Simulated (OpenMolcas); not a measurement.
# Mn³⁺ among point charges: CASSCF and CASPT2 levels and susceptibility

Aim: the splitting of the states of Mn³⁺ in the field of 6 point charges, its lowest levels with spin-orbit coupling and its magnetic susceptibility.

The numbers are computed with OpenMolcas 26.06 (state-averaged CASSCF and CASPT2, spin-orbit coupling by RASSI with atomic mean-field integrals), except any that are marked as measured or tabulated.

## (1) What is computed

```
Species                           : Mn³⁺ (manganese, Z = 25, 22 electrons)
Basis                             : ANO-RCC-VDZP [5s4p2d1f], 34 functions
Scalar Hamiltonian                : DKH2, point nucleus
Inactive shells                   : 1s 2s 2p 3s 3p
Active space                      : 4 electrons in 5 orbitals (3d)
Some configurations of this space : 3d4
Orbitals                          : optimised for each spin and parity, averaged over all roots
```

The outer shells:

3d4
```
3d [↑ ][↑ ][↑ ][↑ ][  ]
```

The ion sits among 6 point charges of -2 e arranged as an octahedron (Oh), 1.72 Å from the ion.

Each step is its own input file, run in one work folder so that later steps find the files of earlier ones. Labels, J, g values, rates, χT and fits are worked out afterwards by a script from the matrices that RASSI stores. The input lists half of the charges; inversion (Group=XYZ) makes the rest.

## (2) GATEWAY and SEWARD: basis and integrals

a.inp

```
&GATEWAY
Coord
1

Mn 0.0 0.0 0.0
Basis=ANO-RCC-VDZP
Group=XYZ
NoMove
AngMom=0.0 0.0 0.0
AMFI
XField
3 Angstrom 0
1.720000 0.000000 0.000000 -2.000000
0.000000 1.720000 0.000000 -2.000000
0.000000 0.000000 1.720000 -2.000000
&SEWARD
```

On the command line:

```console
$ OMP_NUM_THREADS=1 MOLCAS_MEM=1689 MOLCAS_PROJECT=a pymolcas a.inp > a.log
```

Output:

```text
Basis set label: MN.ANO-RCC...5S4P2D1F.

      Electronic valence basis set:
      ------------------
      Associated Effective Charge  25.000000 au
      Associated Actual Charge     25.000000 au
      Nuclear Model: Point charge

      Shell  nPrim  nBasis  Cartesian Spherical Contaminant
         s      21       5        X
         p      15       4        X
         d      10       2                 X
         f       6       1                 X
                  Relativistic Douglas-Kroll-Hess integrals:
                    - DKH order of Hamiltonian: 2
                    - DKH order of Properties : 0
                  Atomic mean-field integrals
```

## (3) CASSCF: quintets of even parity, 5 roots

a.inp

```
&RASSCF
FileOrb=start.orb
Symmetry=1
Spin=5
nActEl=4 0 0
Inactive=3 6
Ras2=5 0
CIRoot=5 5 1
SDav=5
CIMx=300
Iter=120 100
PrWF=0.3
OrbListing=Nothing
MaxOrb=0
>>> COPY $Project.JobIph JOB001
```

start.orb holds the contracted functions of the basis, ordered by shell, or the orbitals of the step before.

Output, shortened:

```text
[...]
      Number of active orbitals                  5
[...]
      Spin quantum number                      2.0
[...]
      Active orbitals                            5   0
[...]
      Number of CSFs                             5
      Number of root(s) required                 5
[...]
      Convergence after  8 iterations
[...]
      Natural orbitals and occupation numbers for root  1
      sym 1:   1.000000   1.000000   1.000000   1.000000   0.000000
      Natural orbitals and occupation numbers for root  2
      sym 1:   1.000000   1.000000  -0.000000   1.000000   1.000000
      Natural orbitals and occupation numbers for root  3
      sym 1:   0.000000   1.000000   1.000000   1.000000   1.000000
::    RASSCF root number  1 Total energy:  -1166.50793126
::    RASSCF root number  2 Total energy:  -1166.50793126
::    RASSCF root number  3 Total energy:  -1166.47473452
::    RASSCF root number  4 Total energy:  -1166.47473452
::    RASSCF root number  5 Total energy:  -1166.47473452
```

## (4) Reference wave functions, triplets of even parity, 45 roots

a.inp

```
&RASSCF
FileOrb=start.orb
Symmetry=1
Spin=3
nActEl=4 0 0
Inactive=3 6
Ras2=5 0
CIRoot=45 45 1
SDav=45
CIMx=300
Iter=120 100
PrWF=0.3
OrbListing=Nothing
MaxOrb=0
>>> COPY $Project.JobIph JOB002
```

Output, shortened:

```text
[...]
      Number of active orbitals                  5
[...]
      Spin quantum number                      1.0
[...]
      Active orbitals                            5   0
[...]
      Number of CSFs                            45
      Number of root(s) required                45
[...]
      Convergence after  7 iterations
[...]
      Natural orbitals and occupation numbers for root  1
      sym 1:   1.838164   0.123737   1.002612   0.995784   0.039703
      Natural orbitals and occupation numbers for root  2
      sym 1:   0.125767   0.997390   1.835933   1.001518   0.039391
      Natural orbitals and occupation numbers for root  3
      sym 1:   0.996478   0.039666   1.002012   1.837769   0.124075
::    RASSCF root number  1 Total energy:  -1166.42413500
::    RASSCF root number  2 Total energy:  -1166.42413500
::    RASSCF root number  3 Total energy:  -1166.42413500
[...]
::    RASSCF root number 27 Total energy:  -1166.33001230
::    RASSCF root number 28 Total energy:  -1166.32749321
::    RASSCF root number 29 Total energy:  -1166.32749321
::    RASSCF root number 30 Total energy:  -1166.32749321
```

## (5) CASSCF: singlets of even parity, 50 roots

a.inp

```
&RASSCF
FileOrb=start.orb
Symmetry=1
Spin=1
nActEl=4 0 0
Inactive=3 6
Ras2=5 0
CIRoot=50 50 1
SDav=50
CIMx=300
Iter=120 100
PrWF=0.3
OrbListing=Nothing
MaxOrb=0
>>> COPY $Project.JobIph JOB003
```

On the command line:

```console
$ OMP_NUM_THREADS=1 MOLCAS_MEM=1689 MOLCAS_PROJECT=a pymolcas a.inp > a.log
```

Output, shortened:

```text
[...]
      Number of active orbitals                  5
[...]
      Spin quantum number                      0.0
[...]
      Active orbitals                            5   0
[...]
      Number of CSFs                            50
      Number of root(s) required                50
[...]
      Convergence after  7 iterations
[...]
      Natural orbitals and occupation numbers for root  1
      sym 1:   1.804895   1.223856   0.056849   0.795498   0.118902
      Natural orbitals and occupation numbers for root  2
      sym 1:   1.828621   0.051906   0.874180   1.121927   0.123364
      Natural orbitals and occupation numbers for root  3
      sym 1:   1.787855   0.966013   0.127167   1.023671   0.095294
::    RASSCF root number  1 Total energy:  -1166.37132565
::    RASSCF root number  2 Total energy:  -1166.37132565
::    RASSCF root number  3 Total energy:  -1166.37132565
[...]
::    RASSCF root number 27 Total energy:  -1166.26714812
::    RASSCF root number 28 Total energy:  -1166.25160038
::    RASSCF root number 29 Total energy:  -1166.24952315
::    RASSCF root number 30 Total energy:  -1166.24952315
```

## (6) State interaction with spin-orbit coupling

a.inp

```
&RASSI
NrOfJobIphs=3 5 45 50
1 2 3 4 5
1 2 3 4 5 6 7 8 9 10 11 12 13 14 15 16 17 18 19 20 21 22 23 24 25 26 27
28 29 30 31 32 33 34 35 36 37 38 39 40 41 42 43 44 45
1 2 3 4 5 6 7 8 9 10 11 12 13 14 15 16 17 18 19 20 21 22 23 24 25 26 27
28 29 30 31 32 33 34 35 36 37 38 39 40 41 42 43 44 45 46 47 48 49 50
IphNames
JOB001
JOB002
JOB003
EJob
SpinOrbit
DIPRint=1.0
SOCoupling=1000.0
Subsets=2
Property=9
'ANGMOM' 1 'ANGMOM' 2 'ANGMOM' 3 'MLTPL  1' 1 'MLTPL  1' 2 'MLTPL  1' 3
'AMFI' 1 'AMFI' 2 'AMFI' 3
SOProperty=3
'ANGMOM' 1 'ANGMOM' 2 'ANGMOM' 3
```

On the command line:

```console
$ OMP_NUM_THREADS=1 MOLCAS_MEM=1689 MOLCAS_PROJECT=a pymolcas a.inp > a.log
```

Output, shortened:

```text
SPIN-FREE ENERGIES:
  (Shifted by EMIN (a.u.) =      -1166.5079312612)
 SF State       Relative EMIN(au)   Rel lowest level(eV)    D:o, cm**(-1)      L_eff
     1             0.0000000000        0.0000000000              0.0000         2.0
     2             0.0000000000        0.0000000000              0.0000         2.0
     3             0.0331967458        0.9033294722           7285.8435         2.0
     4             0.0331967458        0.9033294722           7285.8435         2.0
     5             0.0331967458        0.9033294722           7285.8435         2.0
     6             0.0837962615        2.2802124378          18391.1536         4.2
     7             0.0837962615        2.2802124378          18391.1536         4.2
     8             0.0837962615        2.2802124378          18391.1536         4.2
     9             0.1083885606        2.9494029870          23788.5394         4.9
    10             0.1083885606        2.9494029870          23788.5394         4.9
[...]
Eigenvalues of complex Hamiltonian:
   -----------------------------------
  (Shifted by EMIN (a.u.) =      -1166.5079312612)
 SO State       Relative EMIN(au)   Rel lowest level(eV)    D:o, cm**(-1)     J-value
     1            -0.0002704999        0.0000000000              0.0000         2.2
     2            -0.0002098340        0.0016508048             13.3146         2.6
     3            -0.0002098340        0.0016508048             13.3146         2.6
     4            -0.0002098340        0.0016508048             13.3146         1.5
     5            -0.0001493982        0.0032953469             26.5788         2.3
     6            -0.0001493982        0.0032953469             26.5788         2.3
     7            -0.0000969005        0.0047238800             38.1007         2.3
     8            -0.0000969005        0.0047238800             38.1007         2.3
     9            -0.0000969005        0.0047238800             38.1007         2.3
    10            -0.0000441405        0.0061595533             49.6801         2.4
    11             0.0323035917        0.8863861896           7149.1868         2.0
[...]
```

Time for these steps: 29 s (1 thread of Intel Xeon Platinum 8488C (Sapphire Rapids), shared host).

States without spin-orbit coupling:

| state | degeneracy | E (cm-1) | free-ion L (%) |
| --- | --- | --- | --- |
| 5E | 2 | 0 | D (100) |
| 5T2 | 3 | 7286 | D (100) |
| 3T1 | 3 | 18391 | H (56) |
| 3E | 2 | 23789 | H (95) |
| 3T1 | 3 | 24568 | H (44) |
| 3T2 | 3 | 25266 | H (48) |
| 3A2 | 1 | 27301 | F (100) |
| 3A1 | 1 | 28571 | G (100) |
| 1T2 | 3 | 29981 | G (50) |
| 1E | 2 | 30777 | I (81) |
| 3T1 | 3 | 31079 | H (67) |
| 3E | 2 | 32085 | G (84) |
| 3T2 | 3 | 32473 | H (47) |
| 3T1 | 3 | 34448 | G (51) |
| 1A1 | 1 | 34916 | G (43) |
| 1A2 | 1 | 35355 | I (98) |
| 1T2 | 3 | 35663 | I (61) |
| 1T1 | 3 | 37111 | I (52) |
| 3T2 | 3 | 39049 | G (77) |
| 3T1 | 3 | 39602 | F (40) |
| 3E | 2 | 40518 | D (86) |
| 1E | 2 | 41986 | G (70) |
| 1T2 | 3 | 42610 | I (88) |
| 3T2 | 3 | 43081 | D (92) |

With spin-orbit coupling:

| E (cm-1) | Degeneracy | Label | 2S+1 |
| --- | --- | --- | --- |
| 0.0 | 1 | A1 | 5 |
| 13.3 | 3 | T1 | 5 |
| 26.6 | 2 | E | 5 |
| 38.1 | 3 | T2 | 5 |
| 49.7 | 1 | A2 | 5 |
| 7149 | 3 | T2 | 5 |
| 7156 | 3 | T1 | 5 |
| 7165 | 1 | A1 | 5 |
| 7426 | 3 | T1 | 5 |
| 7431 | 2 | E | 5 |
| 7602 | 3 | T2 | 5 |
| 18224 | 1 | A1 | 3 |
| 18347 | 3 | T1 | 3 |
| 18494 | 3 | T2 | 3 |
| 18507 | 2 | E | 3 |
| 23811 | 3 | T2 | 3 |
| 23820 | 3 | T1 | 3 |
| 24088 | 1 | A1 | 3 |
| 24353 | 3 | T1 | 3 |
| 24887 | 2 | E | 3 |
| 24888 | 3 | T2 | 3 |
| 25182 | 2 | E | 3 |
| 25233 | 3 | T1 | 3 |
| 25384 | 3 | T2 | 3 |

The table of states holds 24 of 43 computed; the rest, higher up, is left out.

Powder χT (cm³ K/mol): 0.56 at 2 K, 1.35 at 5 K, 2.08 at 10 K, 2.54 at 20 K, 2.78 at 50 K, 2.83 at 100 K, 2.85 at 150 K, 2.87 at 200 K, 2.88 at 250 K, 2.88 at 300 K.

(Continued in part 2 of 2.)
